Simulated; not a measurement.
# BN with one N vacancy: an atom moving towards a vacancy, part 2 of 4

How does the energy of BN with one N vacancy (15 atoms in the cell, cell charge +3) change over two coordinates at once? A grid of runs gives the map.

DFT PBE, scalar-relativistic, plane waves, PAW.

## 4. N vacancy, atom 9 moved a little way towards it, host rigid

input.yaml

```yaml
crystal:
  lattice:
    - [-1.2770455854, -2.2119078376, -4.2240394007]
    - [-1.2770455854, -2.2119078376, 4.2240394007]
    - [-2.5540911709, 4.423815675, 0.0]
  atoms:
    - { symbol: B, position: [0.666752699, 0.6665806343, 0.8333333333] }
    - { symbol: B, position: [0.666752699, 0.6665806343, 0.3333333333] }
    - { symbol: B, position: [0.166752699, 0.1665806343, 0.8333333333] }
    - { symbol: B, position: [0.166752699, 0.1665806343, 0.3333333333] }
    - { symbol: B, position: [0.0834193657, 0.583247301, 0.1666666667] }
    - { symbol: B, position: [0.0834193657, 0.583247301, 0.6666666667] }
    - { symbol: B, position: [0.5834193657, 0.083247301, 0.1666666667] }
    - { symbol: B, position: [0.5834193657, 0.083247301, 0.6666666667] }
    - { symbol: "N", position: [0.8314757142, 0.4566477789, 0.4720308733] }
    - { symbol: "N", position: [0.3540806343, 0.979252699, 0.8333333333] }
    - { symbol: "N", position: [0.3540806343, 0.979252699, 0.3333333333] }
    - { symbol: "N", position: [0.270747301, 0.3959193657, 0.1666666667] }
    - { symbol: "N", position: [0.270747301, 0.3959193657, 0.6666666667] }
    - { symbol: "N", position: [0.770747301, 0.8959193657, 0.1666666667] }
    - { symbol: "N", position: [0.770747301, 0.8959193657, 0.6666666667] }
total_charge: 3
basis:
  ecutwfc: 420
kpoints:
  mp_grid: { grid: [6, 6, 6] }
hamiltonian:
  xc: pbe
  pseudopotentials: { kind: paw, paw: { folder: soft_1 } }
scf:
  occupations: { method: gaussian, width: 0.05 }
output:
  forces: true
  stress: true
  eigenvalues: true
  write_density: true
  write_potential: true
  elf: true
  volumetric_format: npy
```

Run with:

```console
dft run input.yaml --threads 4 --pin off --max-ram 8192MiB --backend cpu --events-out ev --progress --plain --runs-dir out
```

Log:

```text
Warning: RAYON_NUM_THREADS=4 ignored (pool sized by the plan → 4); use --threads N
Engine: dft, x86_64-unknown-linux-gnu
Pseudopotentials: kind: paw
Pseudopotential: B, paw, valence charge 3, recommended cutoff 420 eV (normal), <dir>
Pseudopotential: N, paw, valence charge 5, recommended cutoff 420 eV (normal), <dir>
Functional definition: PBE
  parameter kappa = 0.804
  parameter beta = 0.06672455060314922
  exchange = pbe_x(kappa = kappa, mu = beta*pi^2/3)
  correlation = pbe_c(beta = beta)
Crystal: 15 atoms, lattice volume = 95.453 Å³
Basis set: ecut = 420 eV, 1881 PW (Γ), exchange–correlation on 72×72×72 points (8 copies of the dense FFT grid, shifted against one another)
Bands: 43, of which v1, the nominal top of the filled ones, is band 28 counted from 1 (27 counted from 0)
Symmetry: 1 space group operations
Space group: P1 (ITA 1), of the structure as read, at distance tolerance 4.6e-5 Å
k-points: 112 of 216 (time reversal used)
Non-local potential: B, projectors of the file, l = 0: 2, l = 1: 2, l = 2: 1
Non-local potential: N, projectors of the file, l = 0: 2, l = 1: 2, l = 2: 1
PAW form: soft (Blöchl's): semilocal exchange-correlation on the pseudo side does not see the compensation charge
PAW one-centre angular grid: B, 110 points (default); XC on 64 Gauss nodes
PAW one-centre angular grid: N, 110 points (default); XC on 64 Gauss nodes
Initial density: superposition of atomic densities (chi_scale 0.1, normalization cell, long waves kept (reshape's long-wave potential 0.07 eV rms))
Initial wavefunctions: pseudopotential atomic-orbital guess
Functional: x = pbe(κ = 0.804, μ = 0.2195149727645171), c = pbe(β = 0.06672455060314922)
SCF iter   1: F=—  HF=-3988.389363 eV  |F-HF|=—  |Δ(HF+E_count)|=         —  Δρ=2.22e-1  dr2=5.27e1  ethr=3.10e-3  ⟨swp⟩=6.0  Hψ=19075  notcnv=0  defer=624
preconditioner: auto → Resta (q_TF=auto, 2.496 Å⁻¹)  ε∞=3.9  [insulator: Δε(μ)=2.448 eV  Ē_g=16.817 eV  σ=0.050 eV  W_gap=1.00  n_scr=18 (ndim 8)  ℏωp=28.4 eV  f_vac=0.000  D(μ)=0.00/eV (n_scr^D=0)  ε∞_Penn≈3.9]
SCF iter   2: F=—  HF=-3973.365570 eV  |F-HF|=—  |Δ(HF+E_count)|=    1.50e1  Δρ=7.60e-2  dr2=4.14e0  ethr=3.10e-3  ⟨swp⟩=4.0  Hψ=11145  notcnv=0  defer=1220
preconditioner: auto → Kerker (q_TF=auto, 2.496 Å⁻¹)  [metal: Δε(μ)=0.014 eV  Ē_g=15.396 eV  σ=0.050 eV  W_gap=0.15  n_scr=18 (ndim 8)  ℏωp=28.4 eV  f_vac=0.000  D(μ)=0.83/eV (n_scr^D=0)]
SCF iter   3: F=—  HF=-3972.555657 eV  |F-HF|=—  |Δ(HF+E_count)|=   8.10e-1  Δρ=4.04e-2  dr2=1.24e0  ethr=3.10e-3  ⟨swp⟩=2.5  Hψ=6506  notcnv=0  defer=1190
SCF iter   4: F=—  HF=-3972.284462 eV  |F-HF|=—  |Δ(HF+E_count)|=   2.71e-1  Δρ=6.57e-3  dr2=4.41e-2  ethr=2.21e-3  ⟨swp⟩=2.9  Hψ=7333  notcnv=0  defer=1190
SCF iter   5: F=—  HF=-3972.288366 eV  |F-HF|=—  |Δ(HF+E_count)|=   3.90e-3  Δρ=1.78e-3  dr2=4.58e-3  ethr=7.87e-5  ⟨swp⟩=3.2  Hψ=8258  notcnv=0  defer=1158
SCF iter   6: F=—  HF=-3972.288651 eV  |F-HF|=—  |Δ(HF+E_count)|=   2.85e-4  Δρ=4.92e-4  dr2=3.84e-4  ethr=8.19e-6  ⟨swp⟩=2.5  Hψ=6150  notcnv=0  defer=1158
SCF iter   7: F=—  HF=-3972.288652 eV  |F-HF|=—  |Δ(HF+E_count)|=   1.59e-6  Δρ=1.22e-4  dr2=2.51e-5  ethr=6.86e-7  ⟨swp⟩=2.6  Hψ=6475  notcnv=0  defer=1158
SCF iter   8: F=—  HF=-3972.288641 eV  |F-HF|=—  |Δ(HF+E_count)|=   1.16e-5  Δρ=3.41e-5  dr2=1.67e-6  ethr=4.48e-8  ⟨swp⟩=2.5  Hψ=7492  notcnv=0  defer=1156
SCF iter   9: F=—  HF=-3972.288641 eV  |F-HF|=—  |Δ(HF+E_count)|=   1.15e-7  Δρ=1.07e-5  dr2=1.33e-7  ethr=2.98e-9  ⟨swp⟩=2.5  Hψ=6663  notcnv=0  defer=1156
SCF iter  10: F=-3972.288641 eV  HF=-3972.288641 eV  |F-HF|=2.48e-9  |Δ(HF+E_count)|=   2.47e-8  Δρ=2.43e-6  dr2=9.14e-9  ethr=1.79e-10  ⟨swp⟩=18.6  Hψ=38954  notcnv=0
SCF 1 converged in 10 iterations: F = -3972.288641 eV  dr2 = 9.14e-9
SCF converged after 10 iterations
Free energy (F): -3972.288641 eV
Harris-Foulkes:  -3972.288641 eV  (|F-HF|=2.48e-9)
Internal energy: -3972.284265 eV  (E = F + TS)
E sigma→0 (E₀):  -3972.286453 eV
Entropy (-TS):   -0.004376 eV (-0.292 meV/atom)
Fermi energy:    9.337042 eV
--- Per-component energies (eV) ---
  E_band       = 124.366715
  E_kinetic    = 1249.149028
  E_local      = -1357.013534  (includes V_loc(G=0)·N_el)
  E_nonlocal   = 305.270439
  E_hartree    = 440.106113
  E_xc         = -644.153392
  E_vxc        = -791.589891  (∫ρ·V_xc dr)
  E_paw        = -1520.452444  (= ΣΔE_a)
  E_vpaw       = -161.667682  (= ΣTr[D̂ρ^β])
  E_aug_tail   = 0.006191  (compensation charges beyond the density's cutoff)
  E_ewald      = -2445.196666
  E_smearing   = -0.004376  (= −TS)
  E_closure    = 0.000000  (closes the sum)
  E_deformation_potential = 58.272820  (in the stress; not in F)
  Σ components = -3972.288641   (vs F -3972.288641, Δ=0.00e0)
--- Forces (eV/Å), atoms counted from 1 ---
  atom   1  B      0.16495666    -0.03976119     4.85830148
  atom   2  B     -1.22619210     1.70813684     1.54659769
  atom   3  B      0.49879590    -0.05112598     0.03957418
  atom   4  B      0.02699111     0.20985658     0.20983291
  atom   5  B     -3.56837514    -1.35380417    -3.21898603
  atom   6  B    -22.45961979    -1.55432393   -13.93788473
  atom   7  B      0.19456500     2.15906489    -0.62859305
  atom   8  B      3.34422374     2.64568087    -1.89201475
  atom   9  N     24.40055644    -4.86898340    12.73603261
  atom  10  N     -2.82634032    -0.99256223     0.95519091
  atom  11  N      2.52769138     2.10278319     0.94093566
  atom  12  N      0.87390671     0.38016528     1.91195460
  atom  13  N     -1.01797693     0.04740836    -1.71685916
  atom  14  N      0.23940278    -0.07492022    -2.64326541
  atom  15  N     -1.17252671    -0.31759123     0.83921249
  max |Σ_I F_I| component: 5.87e-5 eV/Å
--- Stress (GPa, compression-positive) ---
       57.480400       3.208942      18.508324
        3.208942      25.245845       3.006713
       18.508317       3.006709      27.155670
  P = ⅓ Tr σ = 36.6273 GPa (366.273 kbar)
--- Band table (eV; the first three rows and the last of 112) ---
  k-point 0: bands = ["-9.5363", "-6.4917", "-5.6792", "-5.4867", "-5.0170", "-4.8626", "-4.5556", "0.0975", "0.5555", "0.8639", "1.0245", "1.1509", "1.9548", "2.7956", "4.1570", "4.5564", "5.1053", "5.9586", "6.2484", "6.7636", "6.8548", "7.1683", "7.3419", "7.6229", "7.9569", "9.0778", "9.3688", "9.4718", "9.7021", "13.7347", "14.2927", "15.2644", "16.6939", "16.9696", "17.5573", "17.6186", "18.3883", "18.7086", "18.8461", "19.3131", "19.3887", "20.1087", "20.3846"]
  k-point 1: bands = ["-9.4118", "-6.7283", "-5.8304", "-5.4651", "-5.0515", "-4.8996", "-4.5150", "0.2288", "0.6646", "1.1184", "1.2636", "1.5542", "2.2121", "2.6387", "3.5644", "4.6695", "5.4358", "5.9709", "6.3051", "6.3334", "6.6507", "6.9018", "7.2357", "7.6400", "7.8891", "8.8383", "9.1771", "9.3826", "9.5686", "13.4470", "14.2973", "14.9621", "16.7681", "17.0421", "17.7426", "18.1611", "18.5514", "18.8585", "19.1576", "19.5446", "19.6885", "20.2657", "20.6793"]
  k-point 2: bands = ["-9.0683", "-7.3784", "-5.9292", "-5.3118", "-5.1169", "-4.9705", "-4.6580", "0.5916", "0.9389", "1.6132", "1.8347", "2.2346", "2.5518", "2.7346", "3.4775", "4.4087", "5.0264", "5.2564", "5.3792", "6.3720", "6.7055", "6.8964", "7.2277", "7.4643", "7.8251", "8.1842", "8.8517", "9.2091", "9.7217", "12.5942", "14.1588", "14.7212", "16.4068", "17.4466", "18.2411", "18.7439", "19.1681", "19.4579", "19.7462", "20.0054", "20.3913", "20.8756", "21.0773"]
  k-point 111: bands = ["-7.9493", "-7.0040", "-6.8739", "-6.6180", "-6.3486", "-4.9385", "-3.9956", "0.7181", "1.6952", "2.4765", "2.9004", "3.2071", "3.5882", "3.6751", "4.0342", "4.3874", "5.0089", "5.1443", "5.2937", "5.6886", "5.9754", "6.2374", "6.4578", "6.6950", "7.6985", "7.9256", "8.0742", "8.4524", "9.8568", "12.2811", "12.8232", "13.7000", "15.6778", "16.1088", "17.8053", "18.7285", "18.9529", "19.1931", "19.9380", "20.6313", "21.8418", "22.1883", "22.3822"]
```

It took 10 s on 4 threads of Intel Xeon 6975P-C (Granite Rapids), shared host; peak memory 0.68 GiB.

Density in a lattice plane of the grid's cell (edges 4.94 and 4.94 Å, at 0.167 of the third edge), which holds B and N.

Values in e/Å³, 12 rows by 12 columns:
```
0.35 0.24 0.43 0.80 0.90 0.64 0.45 0.70 2.05 3.41 3.41 1.29
0.18 0.29 0.65 0.86 0.58 0.28 0.25 0.72 2.46 3.19 1.87 0.48
0.21 0.51 0.81 0.61 0.27 0.14 0.21 0.65 1.45 1.29 0.50 0.18
0.39 0.68 0.66 0.44 0.25 0.21 0.30 0.52 0.63 0.39 0.18 0.17
0.44 0.35 0.67 0.71 0.72 0.66 0.52 0.42 0.29 0.17 0.14 0.26
0.42 0.74 1.19 1.98 2.42 1.46 0.62 0.28 0.15 0.12 0.16 0.29
0.39 0.75 1.93 3.30 3.24 1.29 0.36 0.15 0.12 0.13 0.17 0.24
0.25 0.70 2.36 3.36 1.90 0.48 0.16 0.14 0.19 0.19 0.16 0.15
0.21 0.64 1.47 1.34 0.49 0.16 0.16 0.29 0.37 0.27 0.15 0.11
0.29 0.51 0.61 0.37 0.18 0.19 0.36 0.49 0.48 0.36 0.23 0.20
0.52 0.40 0.31 0.25 0.29 0.46 0.61 0.37 0.66 0.68 0.68 0.64
0.61 0.30 0.30 0.45 0.68 0.81 0.67 0.68 1.12 1.95 2.44 1.49
```
Columns run along the first of these edges and rows up along the second, over one cell in 12 and 12 even steps from the bottom left corner. Atoms in the plane (fractional): B at (0.08, 0.58), B at (0.58, 0.08), N at (0.27, 0.40), N at (0.77, 0.90).

ELF in the same plane.

Ten even steps from ' ' (0.00) to '@' (0.91):
```
++::::--==++**##%%%%%%**==--**@@@@%%++--++%%@@%%
--..::--++**####%%##**==--++##@@%%++....==##%%**
....::++**########**==::::==##%%##==::--**##++::
  ::++##%%%%%%##++--....::==##%%%%########++::..
::++##%%@@%%##++--..    ..==**%%@@%%%%##++::....
++##%%%%##**++--..      ..--**%%%%%%##++--....::
**++--::::--------::::::::--++**##**++--....--++
--      ..++**********++==========--::....::++++
..    --##@@@@%%%%%%%%%%**++----::::....::==++==
::--**@@@@@@%%####%%@@%%##++--::........--==++--
++##@@@@@@%%++--==##%%%%**--::..........--==++==
**%%@@@@##==....==##%%**--....  ......::::--==++
==**##%%**==::==**##++--..    ....::::::::::::--
::==##%%%%########++::..    ..::------::........
..==##%%@@@@%%##==::      ..::--====--::..      
..--**%%@@%%**==..    ....::::::::----::....    
::--==****++--..  ....::::..    ..::====--::::::
==--------::::..::::----::      ::++####****++++
**==::::::----====++**++::    ::**@@@@%%%%%%%%%%
##==::::--==++**######**--..--##@@@@@@####%%@@@@
```
Columns run along the first of these edges and rows up along the second, over one cell in 24 and 20 even steps from the bottom left corner. Atoms in the plane (fractional): B at (0.08, 0.58), B at (0.58, 0.08), N at (0.27, 0.40), N at (0.77, 0.90).

Both are smooth fields of the valence electrons: close to the nuclei they are not physical.

Outside the cores ELF peaks at 0.93 on the N–B line, 0.8 Å from N; 0.91 between the atoms, 0.6 Å from B.

## 5. The grid

Atoms count from 1 in the order of the input.

An atom moved over a plane that holds its own site and a neighbouring vacancy.

First coordinate, path of N9 from its site (0) to the vacancy (1), 2.554 Å: 11 values from −0.125 to 1.125. Second coordinate, shift of N9 across the path, along [2 1 0]: 9 values from −0.700 Å.

Nothing else is relaxed (all other atoms held at the sites of the perfect crystal). Points are written as (first, second).

Below, 8 of the grid's runs; all are launched alike.

## 6. Point (0.375, 0.350 Å)

Edit input.yaml of step 4 so:

```diff
@@ -14,3 +14,3 @@
     - { symbol: B, position: [0.5834193657, 0.083247301, 0.6666666667] }
-    - { symbol: "N", position: [0.8314757142, 0.4566477789, 0.4720308733] }
+    - { symbol: "N", position: [0.7749634139, 0.4001354785, 0.4812747231] }
     - { symbol: "N", position: [0.3540806343, 0.979252699, 0.8333333333] }
@@ -35,5 +35 @@
   eigenvalues: true
-  write_density: true
-  write_potential: true
-  elf: true
-  volumetric_format: npy
```

Run with:

```console
dft run input.yaml --threads 4 --pin off --max-ram 8192MiB --backend cpu --events-out ev --progress --plain --runs-dir out
```

Log (excerpt; [...] marks lines left out):

```text
Warning: RAYON_NUM_THREADS=4 ignored (pool sized by the plan → 4); use --threads N
[...]
Pseudopotentials: kind: paw
Pseudopotential: B, paw, valence charge 3, recommended cutoff 420 eV (normal), <dir>
Pseudopotential: N, paw, valence charge 5, recommended cutoff 420 eV (normal), <dir>
Functional definition: PBE
[...]
Crystal: 15 atoms, lattice volume = 95.453 Å³
[...]
  atom   5  B     -2.77404590    -1.73602976    -4.00296560
  atom   6  B     -9.18504168    -3.27673668    -7.30942158
  atom   7  B      1.17885878     2.09821648    -1.48758540
  atom   8  B      2.67867407     1.96569427    -2.14510661
[...]
--- Stress (GPa, compression-positive) ---
       42.828854       8.907218       7.135500
        8.907223      27.008732       5.852412
        7.135502       5.852407      22.014622
  P = ⅓ Tr σ = 30.6174 GPa (306.174 kbar)
--- Band table (eV; the first three rows and the last of 112) ---
[...]
```

Wall time 9.3 s (4 threads of Intel Xeon 6975P-C (Granite Rapids), shared host); peak memory 0.66 GiB.

[end of part 2 of 4]
